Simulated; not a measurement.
# MoS2: response to strain

MoS2 is deformed so: zz strain of -3 %. What stress and forces result, by LAPW, PAW and all-electron datasets made for the crystal?

Method: DFT PBE, scalar-relativistic.

## (1) The structure to begin with

It takes space group R3m (No. 160, trigonal). The conventional cell has a = 3.163 Å, b = 3.163 Å, c = 18.370 Å, α = 90.00°, β = 90.00°, γ = 120.00°. Mo (site symmetry 3m) is surrounded by 6 S at 2.36 Å. S (site symmetry 3m) is surrounded by 3 Mo at 2.36 Å.

As a file:

```cif
data_structure
_symmetry_space_group_name_H-M 'P 1'
_symmetry_Int_Tables_number 1
_cell_length_a 6.3898
_cell_length_b 6.3898
_cell_length_c 6.3898
_cell_angle_alpha 28.660
_cell_angle_beta 28.660
_cell_angle_gamma 28.660
_cell_volume 53.05
loop_
_atom_site_label
_atom_site_type_symbol
_atom_site_fract_x
_atom_site_fract_y
_atom_site_fract_z
_atom_site_occupancy
Mo1 Mo 0.00000 0.00000 0.00000 1
S1 S 0.74840 0.74840 0.74840 1
S2 S 0.58490 0.58490 0.58490 1
```

Atoms are numbered in the order of the input: Mo1, S2, S3.

## (2) The deformed structure

Space group R3m before, R3m after.

## (3) LAPW, all electrons

File input.yaml:

```yaml
crystal:
  lattice:
    - [1.5815003568, 0.9130796567, 5.9396301]
    - [-1.5815003568, 0.9130796567, 5.9396301]
    - [0.0, -1.8261593134, 5.9396301]
  atoms:
    - { symbol: Mo, position: [0.0, 0.0, 0.0] }
    - { symbol: S, position: [0.7484, 0.7484, 0.7484] }
    - { symbol: S, position: [0.5849, 0.5849, 0.5849] }
kpoints:
  mp_grid: { grid: [13, 13, 13] }
  band_path:
    path:
      - [0.0, 0.0, 0.0]
      - [0.5, 0.5, 0.5]
      - [0.8175787372, 0.1824212628, 0.5]
      - [0.5, -0.1824212628, 0.1824212628]
      - [0.5, 0.0, 0.0]
      - [0.0, 0.0, 0.0]
      - [0.3412106314, -0.3412106314, 0.0]
      - [0.6587893686, 0.0, 0.3412106314]
      - [0.5, 0.0, 0.5]
    npoints: 5
scf:
  occupations: { method: fermi_dirac, width: 0.05 }
hamiltonian:
  xc: pbe
  pseudopotentials: { kind: all_electron, lapw: { basis_error: 0.0005 } }
output:
  forces: true
  stress: true
  eigenvalues: true
```

The run is started by

```bash
dft run input.yaml --threads 1 --pin off --max-ram 4096MiB --backend cpu --events-out ev --progress --plain --runs-dir out
```

What it wrote, cut to the lines that bear on the results:

```text
LAPW: plane waves up to 8.914 Å⁻¹, error target 5.0e-4 eV per atom; small_component_spin mean_spin; S in spheres of 1.045 Å, 14 of its electrons in bands, Dirac shells []; Mo in spheres of 1.291 Å, 32 of its electrons in bands, Dirac shells []
[...]
Pseudopotentials: kind: all_electron
Pseudopotential: Mo, LAPW, valence charge 32, Koelling and Harmon's equation, gaussian nucleus
Pseudopotential: S, LAPW, valence charge 14, Koelling and Harmon's equation, gaussian nucleus
Functional definition: PBE
[...]
Crystal: 3 atoms, lattice volume = 51.462 Å³
Basis set: ecut = 302.7501213784414 eV, 611 PW (Γ), FFT grids on a1−a3, a2−a3, a3, exchange–correlation at level 2
Bands: 36, of which v1, the nominal top of the filled ones, is band 30 counted from 1 (29 counted from 0)
Symmetry: 6 space group operations
Space group: R3m (ITA 160), of the structure as read, at distance tolerance 3.7e-5 Å
k-points: 231 of 2197 (time reversal used)
[...]
SCF iter   1: F=—  HF=-131906.847604 eV  |F-HF|=—  |Δ(HF+E_count)|=         —  Δρ=6.75e-2  dr2=2.99e0  ethr=4.98e-3  ⟨swp⟩=2.0  Hψ=55555  notcnv=0
[...]
the basis was enlarged: its passes take 10.6 MiB over the memory plan, 1 of 1 planned eigensolver slots
[...]
SCF iter   9: F=-131905.548165 eV  HF=-131905.548165 eV  |F-HF|=8.21e-9  |Δ(HF+E_count)|=   3.66e-7  Δρ=2.52e-6  dr2=9.40e-9  ethr=2.54e-9  ⟨swp⟩=3.0  Hψ=24571  notcnv=0
[...]
NSCF: frozen V_eff on 41 k-points
SCF converged after 9 iterations
Free energy (F): -131905.548165 eV
[...]
E sigma→0 (E₀):  -131905.548057 eV
Entropy (-TS):   -0.000217 eV (-0.072 meV/atom)
Fermi energy:    13.467037 eV
[...]
--- Forces (eV/Å), atoms counted from 1 ---
  atom   1  Mo     0.00000000     0.00000000    -0.00333972
  atom   2  S      0.00000000    -0.00000000     2.31310193
  atom   3  S     -0.00000000     0.00000000    -2.30982835
[...]
--- Stress (GPa, compression-positive) ---
       11.036744       0.000000       0.000000
        0.000000      11.036744       0.000000
        0.000000      -0.000000      23.972700
  P = ⅓ Tr σ = 15.3487 GPa (153.487 kbar)
--- Band table (eV; the first three rows and the last of 231) ---
[...]
```

Wall time 2.9 min (1 thread of Intel Xeon Platinum 8488C (Sapphire Rapids), shared host); peak memory 1 GiB.

Result: pressure 15.35 GPa; gap 0.21 eV, indirect from T to S0–S2; largest force 2.313 eV/Å.

## (4) PAW with frozen cores

File input.yaml:

```yaml
crystal:
  lattice:
    - [1.5815003568, 0.9130796567, 5.9396301]
    - [-1.5815003568, 0.9130796567, 5.9396301]
    - [0.0, -1.8261593134, 5.9396301]
  atoms:
    - { symbol: Mo, position: [0.0, 0.0, 0.0] }
    - { symbol: S, position: [0.7484, 0.7484, 0.7484] }
    - { symbol: S, position: [0.5849, 0.5849, 0.5849] }
kpoints:
  mp_grid: { grid: [13, 13, 13] }
scf:
  occupations: { method: fermi_dirac, width: 0.05 }
hamiltonian:
  xc: pbe
  pseudopotentials: { kind: paw }
output:
  forces: true
  stress: true
  eigenvalues: true
  efg: { contact_densities: true }
  write_density: true
  write_potential: true
  elf: true
  volumetric_format: npy
```

The run is started by

```bash
dft run input.yaml --threads 1 --pin off --max-ram 4096MiB --backend cpu --events-out ev --progress --plain --runs-dir out
```

What it wrote:

```text
basis.fft_grid_basis auto: the FFT boxes are laid along the combinations [[1, -1, 0], [0, 1, 0], [0, -1, 1]] of the cell's own vectors, 3.163, 6.214 and 3.163 Å long. The dense box has 24×45×24 points. Along the cell's own vectors, as sized, it would have 45×45×45, 3.52 times as many. Of the 6 symmetry operations that the crystal satisfies within crystal.symmetry.tolerance (time reversal apart; of a slab, those that keep its plane) the dense box along the cell's own vectors carries 6, and the one as laid loses 4 of those. basis.fft_grid_basis: typed keeps the cell's own vectors: state it where this run's energies or levels are differenced outside the engine with another run's, or held beside a run that keeps those vectors. Those combinations have planes normal to reciprocal vector 3, as the cell's own vectors have. Each planar average written beside output.write_density, output.write_potential has a row for each plane of the box: 24. The volumetric files lie along those combinations, not along the cell's own vectors: a cube or XSF file states them, and fields.json those of NumPy files.
Mo: output.efg is read without spin–orbit coupling, which moves field gradients at and beside such atoms by some per cent and up to a factor of two; PAW files take it under magnetization.noncollinear and magnetization.spin_orbit
Engine: dft
Pseudopotentials: kind: paw
Pseudopotential: Mo, paw, valence charge 14, recommended cutoff 420 eV (normal)
Pseudopotential: S, paw, valence charge 6, recommended cutoff 420 eV (normal)
[... 1 set-up line as earlier in the session ...]
  parameter kappa = 0.804
  parameter beta = 0.06672455060314922
  exchange = pbe_x(kappa = kappa, mu = beta*pi^2/3)
  correlation = pbe_c(beta = beta)
Crystal: 3 atoms, lattice volume = 51.462 Å³
Basis set: ecut = 420 eV, 997 PW (Γ), FFT grids on a1−a2, a2, −a2+a3, exchange–correlation on 48×90×48 points (8 copies of the dense FFT grid, shifted against one another)
Bands: 17, of which v1, the nominal top of the filled ones, is band 13 counted from 1 (12 counted from 0)
[... 2 set-up lines as earlier in the session ...]
k-points: 231 of 2197 (time reversal used)
Non-local potential: Mo, projectors of the file, l = 0: 3, l = 1: 2, l = 2: 2, l = 3: 1
Non-local potential: S, projectors of the file, l = 0: 2, l = 1: 2, l = 2: 2
PAW form: soft (Blöchl's): semilocal exchange-correlation on the pseudo side does not see the compensation charge
PAW one-centre angular grid: Mo, 590 points (default); XC on 64 Gauss nodes
PAW one-centre angular grid: S, 110 points (default); XC on 64 Gauss nodes
Initial density: superposition of atomic densities (neutral atoms: chi_scale 0, normalization atom), corrected by the library's trained network
Initial wavefunctions: pseudopotential atomic-orbital guess
Functional: x = pbe(κ = 0.804, μ = 0.2195149727645171), c = pbe(β = 0.06672455060314922)
SCF iter   1: F=—  HF=-6762.492044 eV  |F-HF|=—  |Δ(HF+E_count)|=         —  Δρ=5.88e-3  dr2=5.35e-3  ethr=1.77e-3  ⟨swp⟩=5.9  Hψ=22028  notcnv=0
preconditioner: auto → none  [insulator: Δε(μ)=0.334 eV  Ē_g=8.573 eV  σ=0.050 eV  W_gap=0.84  n_scr=16 (ndim 8)  ℏωp=22.0 eV  f_vac=0.017  D(μ)=0.02/eV (n_scr^D=0)  ε∞_Penn≈7.6]
SCF iter   2: F=—  HF=-6762.495327 eV  |F-HF|=—  |Δ(HF+E_count)|=   3.28e-3  Δρ=3.11e-3  dr2=2.75e-3  ethr=2.06e-5  ⟨swp⟩=2.0  Hψ=7921  notcnv=0
SCF iter   3: F=—  HF=-6762.497727 eV  |F-HF|=—  |Δ(HF+E_count)|=   2.40e-3  Δρ=2.60e-3  dr2=7.55e-3  ethr=1.06e-5  ⟨swp⟩=2.0  Hψ=6184  notcnv=0  recentre
SCF iter   4: F=—  HF=-6762.497026 eV  |F-HF|=—  |Δ(HF+E_count)|=   7.01e-4  Δρ=7.40e-4  dr2=1.28e-4  ethr=1.06e-5  ⟨swp⟩=2.1  Hψ=5500  notcnv=0
SCF iter   5: F=—  HF=-6762.497150 eV  |F-HF|=—  |Δ(HF+E_count)|=   1.24e-4  Δρ=1.06e-4  dr2=3.51e-6  ethr=4.92e-7  ⟨swp⟩=2.0  Hψ=5796  notcnv=0
SCF iter   6: F=—  HF=-6762.497187 eV  |F-HF|=—  |Δ(HF+E_count)|=   3.67e-5  Δρ=4.51e-5  dr2=3.28e-6  ethr=1.35e-8  ⟨swp⟩=2.1  Hψ=6416  notcnv=0
SCF iter   7: F=-6762.497187 eV  HF=-6762.497186 eV  |F-HF|=9.89e-8  |Δ(HF+E_count)|=   4.77e-7  Δρ=1.50e-5  dr2=7.49e-8  ethr=3.85e-10  ⟨swp⟩=8.3  Hψ=28859  notcnv=0
SCF 1 converged in 7 iterations: F = -6762.497187 eV  dr2 = 7.49e-8
SCF converged after 7 iterations
Free energy (F): -6762.497187 eV
Harris-Foulkes:  -6762.497186 eV  (|F-HF|=9.89e-8)
Internal energy: -6762.496960 eV  (E = F + TS)
E sigma→0 (E₀):  -6762.497073 eV
Entropy (-TS):   -0.000226 eV (-0.075 meV/atom)
Fermi energy:    12.095786 eV
--- Per-component energies (eV) ---
  E_band       = -143.798160
  E_kinetic    = 663.229148
  E_local      = -1966.467973  (includes V_loc(G=0)·N_el)
  E_nonlocal   = 199.831391
  E_hartree    = 760.954737
  E_xc         = -380.940765
  E_vxc        = -408.267369  (∫ρ·V_xc dr)
  E_paw        = -4402.094837  (= ΣΔE_a)
  E_vpaw       = -154.024073  (= ΣTr[D̂ρ^β])
  E_aug_tail   = 0.000037  (compensation charges beyond the density's cutoff)
  E_ewald      = -1637.008698
  E_smearing   = -0.000226  (= −TS)
  E_closure    = 0.000000  (closes the sum)
  Σ components = -6762.497187   (vs F -6762.497187, Δ=0.00e0)
--- Forces (eV/Å), atoms counted from 1 ---
  atom   1  Mo     0.00000000     0.00000000    -0.00307021
  atom   2  S      0.00000000     0.00000000     2.31213957
  atom   3  S     -0.00000000    -0.00000000    -2.30909936
  max |Σ_I F_I| component: 3.00e-5 eV/Å
--- Stress (GPa, compression-positive) ---
       11.016632       0.000000       0.000000
        0.000000      11.016632      -0.000000
        0.000000      -0.000000      23.956974
  P = ⅓ Tr σ = 15.3301 GPa (153.301 kbar)
--- PAW observables at the nuclei: V_zz in 10²¹ V/m², potentials from the cell's mean, atoms counted from 1 ---
  atom   1  Mo V_zz =   -10.362357   η = 0.0000   by run symmetry: allowed
            electrostatic potential = -6352.078873 V   contact ρ = 595258.203301 e/Å³
  atom   2  S  V_zz =    -6.999891   η = 0.0000   by run symmetry: allowed
            electrostatic potential = -1637.488645 V   contact ρ = 19770.452020 e/Å³
  atom   3  S  V_zz =    -6.822644   η = 0.0000   by run symmetry: allowed
            electrostatic potential = -1637.482552 V   contact ρ = 19770.486653 e/Å³
--- Band table (eV; the first three rows and the last of 231) ---
  k-point 0: bands = ["-49.9373", "-24.1250", "-23.9237", "-23.9237", "-3.8197", "-1.7232", "4.3041", "7.5872", "7.5872", "8.8780", "8.8780", "10.7189", "10.7529", "13.6491", "13.6491", "14.3300", "14.3300"]
  k-point 1: bands = ["-49.9348", "-24.1199", "-23.9492", "-23.9294", "-3.7247", "-1.7054", "4.4065", "7.4099", "7.6891", "8.6189", "8.7325", "10.6430", "10.8862", "13.5984", "13.8246", "14.0258", "14.2194"]
  k-point 2: bands = ["-49.9280", "-24.1056", "-24.0193", "-23.9450", "-3.4528", "-1.6544", "4.6715", "7.0014", "7.9801", "8.0525", "8.3785", "10.5252", "10.7956", "13.4537", "13.7306", "13.9284", "14.2643"]
  k-point 230: bands = ["-49.9348", "-24.1200", "-23.9492", "-23.9294", "-3.4848", "-2.1513", "5.4394", "7.3948", "7.6723", "7.9445", "8.7642", "9.2055", "11.7874", "13.6327", "13.9200", "14.0756", "14.1384"]
```

Run time: 19 s. Hardware: 1 thread of Intel Xeon Platinum 8488C (Sapphire Rapids), shared host; peak memory 0.57 GiB.

This run gives: pressure 15.33 GPa; gap on the k mesh 0.32 eV (an odd mesh misses the zone boundary); largest force 2.312 eV/Å; Vzz Mo1 -10.36 (η = 0.00), S2 -7.00 (η = 0.00), S3 -6.82 (η = 0.00) (10²¹ V/m²).

The fields are shown in the conventional cell of this run's space group, carried over from its grid by interpolation.

Density in a lattice plane of the grid's cell (edges 3.16 and 17.82 Å, at 0.000 of the third edge), which holds Mo and S.

Ten even steps from '0' (0.02 e/Å³) to '9' (6.29 e/Å³):
```
110001
000000
000000
100000
010001
100000
000100
010001
110001
000000
000000
000100
000100
000100
000100
000000
000000
000000
110001
970007
```
Columns run along the first of these edges and rows up along the second, over one cell in 6 and 20 even steps from the bottom left corner. Atoms in the plane (fractional): Mo at (0.00, 0.00), S at (0.00, 0.75), S at (0.00, 0.58).

ELF in the same plane.

Values, 12 rows by 6 columns:
```
0.18 0.33 0.71 0.76 0.71 0.33
0.35 0.14 0.04 0.05 0.04 0.14
0.01 0.64 0.69 0.15 0.69 0.64
0.20 0.18 0.21 0.43 0.21 0.18
0.00 0.64 0.69 0.15 0.69 0.64
0.39 0.15 0.04 0.04 0.04 0.15
0.05 0.22 0.70 0.84 0.71 0.22
0.41 0.27 0.21 0.31 0.21 0.27
0.05 0.22 0.71 0.84 0.71 0.22
0.01 0.01 0.03 0.05 0.03 0.01
0.18 0.33 0.71 0.76 0.70 0.34
0.23 0.73 0.23 0.28 0.23 0.73
```
Columns run along the first of these edges and rows up along the second, over one cell in 6 and 12 even steps from the bottom left corner. Atoms in the plane (fractional): Mo at (0.00, 0.00), S at (0.00, 0.75), S at (0.00, 0.58).

Both are smooth fields of the valence electrons: close to the nuclei they are not physical.

Maxima of ELF outside the ion cores: 0.95 beside S, off the lines to its neighbours, 0.9 Å from S; 0.86 on the S–Mo line, 0.8 Å from S; 0.86 in the shell around S, 0.7 Å from S.

## (5) All-electron PAW on datasets made for the crystal

input.yaml: that of step 4 with these lines changed.

```diff
@@ -15,3 +15,3 @@
   xc: pbe
-  pseudopotentials: { kind: paw }
+  pseudopotentials: { kind: all_electron, datasets: crystal }
 output:
@@ -21,5 +21 @@
   efg: { contact_densities: true }
-  write_density: true
-  write_potential: true
-  elf: true
-  volumetric_format: npy
```

The run is started by

```bash
dft run input.yaml --threads 1 --pin off --max-ram 4096MiB --backend cpu --events-out ev --progress --plain --runs-dir out
```

What it wrote, cut to the lines that bear on the results:

```text
[...]
band count auto-derived: 19 (N_el = 26.0; filled up to band 13; 17 by the electrons, moments and atoms)
Mo: output.efg is read without spin–orbit coupling, which moves field gradients at and beside such atoms by some per cent and up to a factor of two; PAW files take it under magnetization.noncollinear and magnetization.spin_orbit
[...]
[... 1 set-up line as earlier in the session ...]
Pseudopotential: Mo, paw, valence charge 14, recommended cutoff 300 eV (normal), Koelling and Harmon's equation, gaussian nucleus
Pseudopotential: S, paw, valence charge 6, recommended cutoff 300 eV (normal), Koelling and Harmon's equation, gaussian nucleus
[... 1 set-up line as earlier in the session ...]
[...]
Crystal: 3 atoms, lattice volume = 51.462 Å³
Basis set: ecut = 300 eV, 611 PW (Γ), FFT grids on a1−a3, a2−a3, a3, exchange–correlation on 36×36×72 points (8 copies of the dense FFT grid, shifted against one another)
[...]
       11.035353       0.000000       0.000000
        0.000000      11.035353      -0.000000
        0.000000      -0.000000      23.970694
  P = ⅓ Tr σ = 15.3471 GPa (153.471 kbar)
--- PAW observables at the nuclei: V_zz in 10²¹ V/m², potentials from the cell's mean, atoms counted from 1 ---
  atom   1  Mo V_zz =   -10.339985   η = -0.0000   by run symmetry: allowed
            electrostatic potential = -6352.144157 V   contact ρ = 595312.294586 e/Å³
  atom   2  S  V_zz =    -6.997789   η = 0.0000   by run symmetry: allowed
            electrostatic potential = -1637.333023 V   contact ρ = 19788.532055 e/Å³
  atom   3  S  V_zz =    -6.822758   η = 0.0000   by run symmetry: allowed
            electrostatic potential = -1637.326641 V   contact ρ = 19788.567604 e/Å³
--- Band table (eV; the first three rows and the last of 231) ---
  k-point 0: bands = ["-48.5655", "-22.7512", "-22.5497", "-22.5497", "-2.4443", "-0.3501", "5.6743", "8.9622", "8.9622", "10.2510", "10.2510", "12.0899", "12.1241", "15.0205", "15.0205", "15.7024", "15.7024"]
[...]
```

Run time: 57 s. Hardware: 1 thread of Intel Xeon Platinum 8488C (Sapphire Rapids), shared host; peak memory 1.4 GiB.

Result: pressure 15.35 GPa; gap on the k mesh 0.33 eV (an odd mesh misses the zone boundary); largest force 2.313 eV/Å; Vzz Mo1 -10.34 (η = 0.00), S2 -7.00 (η = 0.00), S3 -6.82 (η = 0.00) (10²¹ V/m²).

## (6) Side by side

Stress (GPa, compression positive):

```tsv
method	xx	yy	zz	yz	xz	xy
LAPW	11.04	11.04	23.97	0.00	0.00	0.00
PAW	11.02	11.02	23.96	0.00	0.00	0.00
crystal datasets	11.04	11.04	23.97	0.00	0.00	0.00
```

Forces (eV/Å):

```tsv
atom	LAPW x	LAPW y	LAPW z	PAW x	PAW y	PAW z	crystal datasets x	crystal datasets y	crystal datasets z
Mo1	0.000	0.000	-0.003	0.000	0.000	-0.003	0.000	0.000	-0.003
S2	0.000	0.000	2.313	0.000	0.000	2.312	0.000	0.000	2.313
S3	0.000	0.000	-2.310	0.000	0.000	-2.309	0.000	0.000	-2.310
```

| method | pressure (GPa) | gap on the k mesh (eV) | largest force (eV/Å) | Vzz Mo1 (10²¹ V/m²) | Vzz S2 (10²¹ V/m²) | Vzz S3 (10²¹ V/m²) | SCF cycles, all passes |
| --- | --- | --- | --- | --- | --- | --- | --- |
| LAPW | 15.35 | 0.33 | 2.313 | – | – | – | 9 |
| PAW | 15.33 | 0.32 | 2.312 | -10.36 | -7.00 | -6.82 | 7 |
| crystal datasets | 15.35 | 0.33 | 2.313 | -10.34 | -7.00 | -6.82 | 10 |

## (7) Outcome

| quantity | value |
| --- | --- |
| pressure | LAPW 15.35, PAW 15.33, crystal datasets 15.35 GPa |
| largest shear or deviatoric stress (LAPW) | 8.62 GPa |

**Reading.** The largest part of the stress beyond the pressure is 8.62 GPa in size, in the zz component; the atoms are carried along and not relaxed. No run of the undeformed cell stands beside it, so the pressure holds what the given cell had before the change. PAW: stress within 0.02 GPa of LAPW, forces within 1 meV/Å. Crystal datasets: stress within 0.01 GPa of LAPW, forces within 1 meV/Å.
